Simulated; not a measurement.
# NaCdICl: from a guess to a relaxed structure, part 2 of 2

The task: take a trial cell of NaCdICl to zero force and stress.

DFT PBE, scalar-relativistic, plane waves, PAW. Earlier steps stand in the parts before.

### 4 Final relaxation

The end of the coarse run is made exact in the group found at a tolerance of 0.06 Å and reduced to its primitive cell.

File input.yaml:

```yaml
crystal:
  lattice:
    - [4.3140219265, 0.0, 0.0]
    - [-2.1570109633, 3.7360525809, 0.0]
    - [0.0, 0.0, 15.5447382986]
  atoms:
    - { symbol: Na, position: [0.0, 0.0, 0.375049803] }
    - { symbol: Na, position: [0.0, 0.0, 0.875049803] }
    - { symbol: Cd, position: [0.0, 0.0, 0.1553809874] }
    - { symbol: Cd, position: [0.0, 0.0, 0.6553809874] }
    - { symbol: I, position: [0.3333333333, 0.6666666667, 0.0272799635] }
    - { symbol: I, position: [0.6666666667, 0.3333333333, 0.5272799635] }
    - { symbol: Cl, position: [0.6666666667, 0.3333333333, 0.2885271861] }
    - { symbol: Cl, position: [0.3333333333, 0.6666666667, 0.7885271861] }
basis:
  ecutwfc: 420
kpoints:
  mp_grid: { grid: [12, 12, 4] }
hamiltonian:
  xc: pbe
scf:
  occupations: { method: gaussian, width: 0.1 }
output:
  forces: true
  stress: true
  eigenvalues: true
relax:
  adjacent_minimum: "off"
  f_tol: 0.01
  max_steps: 80
  cell: { stress_tol: 0.05 }
```

The run is started by

```console
$ dft run input.yaml --threads 1 --pin off --max-ram 2560MiB --backend cpu --events-out ev --progress --plain --runs-dir out
```

Output (excerpt; [...] marks lines left out):

```text
Warning: RAYON_NUM_THREADS=1 ignored (pool sized by the plan → 1); use --threads N
[...]
Pseudopotentials: kind: paw
Pseudopotential: Na, paw, valence charge 9, recommended cutoff 420 eV (normal), Na.paw
Pseudopotential: Cd, paw, valence charge 20, recommended cutoff 420 eV (normal), Cd.paw
Pseudopotential: I, paw, valence charge 17, recommended cutoff 420 eV (normal), I.paw
Pseudopotential: Cl, paw, valence charge 7, recommended cutoff 420 eV (normal), Cl.paw
Functional definition: PBE
[...]
Crystal: 8 atoms, lattice volume = 250.541 Å³
Basis set: ecut = 420 eV, 4833 PW (Γ), exchange–correlation on 60×60×216 points (8 copies of the dense FFT grid, shifted against one another)
Bands: 64, of which v1, the nominal top of the filled ones, is band 53 counted from 1 (52 counted from 0)
Symmetry: 12 space group operations
Space group: P63mc (ITA 186), of the structure as read, at distance tolerance 6.3e-5 Å
[...]
  cell:  # Å, volume = 252.0233 Å³
    - [4.304339876306619, 2.8802743813734214e-11, -1.3179428736865388e-34]
    - [-2.152169938178253, 3.727667679389499, -4.096745268638197e-34]
    - [-4.748950610880643e-34, -7.91491768480107e-35, 15.707135919388104]
  atoms:
    - { symbol: Na, position: [-1.2011878877888607e-34, -1.422990978290876e-35, 0.37556197095456173] }
    - { symbol: Na, position: [-1.3648521631346393e-35, 2.0136664788553893e-35, 0.8755619709545617] }
    - { symbol: Cd, position: [-3.082096705362339e-34, -2.118377135720958e-34, 0.15451911496537432] }
    - { symbol: Cd, position: [1.466737313510843e-34, 1.9196953764874153e-34, 0.6545191149653742] }
    - { symbol: I, position: [0.3333333333333333, 0.6666666666666667, 0.027265469865230537] }
    - { symbol: I, position: [0.6666666666666667, 0.3333333333333333, 0.5272654698652305] }
    - { symbol: Cl, position: [0.6666666666666667, 0.3333333333333333, 0.2888913842148334] }
    - { symbol: Cl, position: [0.3333333333333333, 0.6666666666666667, 0.7888913842148335] }
```

Wall time 5.5 min (1 thread of Intel Xeon Platinum 8488C (Sapphire Rapids), shared host); peak memory 0.97 GiB.

Relaxation path:

```csv
step,energy from step 1 (eV/cell),largest force component (eV/Å),pressure (GPa),volume (Å³)
1,0.0000,0.0424,0.12,250.54
2,-0.0023,0.0221,0.07,251.09
3,-0.0034,0.0074,0.00,252.02
4,-0.0035,0.0074,0.00,252.02
```

Step 1 is the start. Step 4 repeats the geometry before it on a plane-wave basis chosen anew for that cell, so its energy need not be comparable with the rows above.

|  | before | after | change |
| --- | --- | --- | --- |
| a (Å) | 4.314 | 4.304 | -0.2 % |
| b (Å) | 4.314 | 4.304 | -0.2 % |
| c (Å) | 15.545 | 15.707 | +1.0 % |
| volume (Å³/atom) | 31.32 | 31.50 | +0.6 % |
| shortest distance (Å) | 2.831 | 2.834 | +0.1 % |
| space group (0.01 Å) | P6_3mc | P6_3mc | same |

The run keeps the 12 symmetry operations of the start, so it could not have lowered the symmetry.

### 5 Summary of results

What follows sums up all 2 parts. Changes of volume or cell count from the first structure of part 1.

| quantity | value |
| --- | --- |
| symmetry at the end (tolerance 0.05 Å) | space group P6_3mc (No. 186) |
| conventional cell | a = 4.304 Å, b = 4.304 Å, c = 15.707 Å, α = 90.00°, β = 90.00°, γ = 120.00° |
| volume | 31.50 Å³/atom |
| energy over the elements (uncorrected; H, N, O, F and Cl as molecules) | -0.81 eV/atom |
| gap on the mesh | none (metal) |

**Reading.** The space group P6_3mc (No. 186) is kept, and the volume per atom grows by 72.4 % from the first guess. A negative formation energy is needed for stability but isn't enough; other structures and compounds were not set against it here. No finished test with a distortion of lower symmetry is shown, so the end may be a saddle point. Spin-orbit coupling is left out for I. The final runs have no spin polarisation, so no magnetic state was tried and one may lie lower.
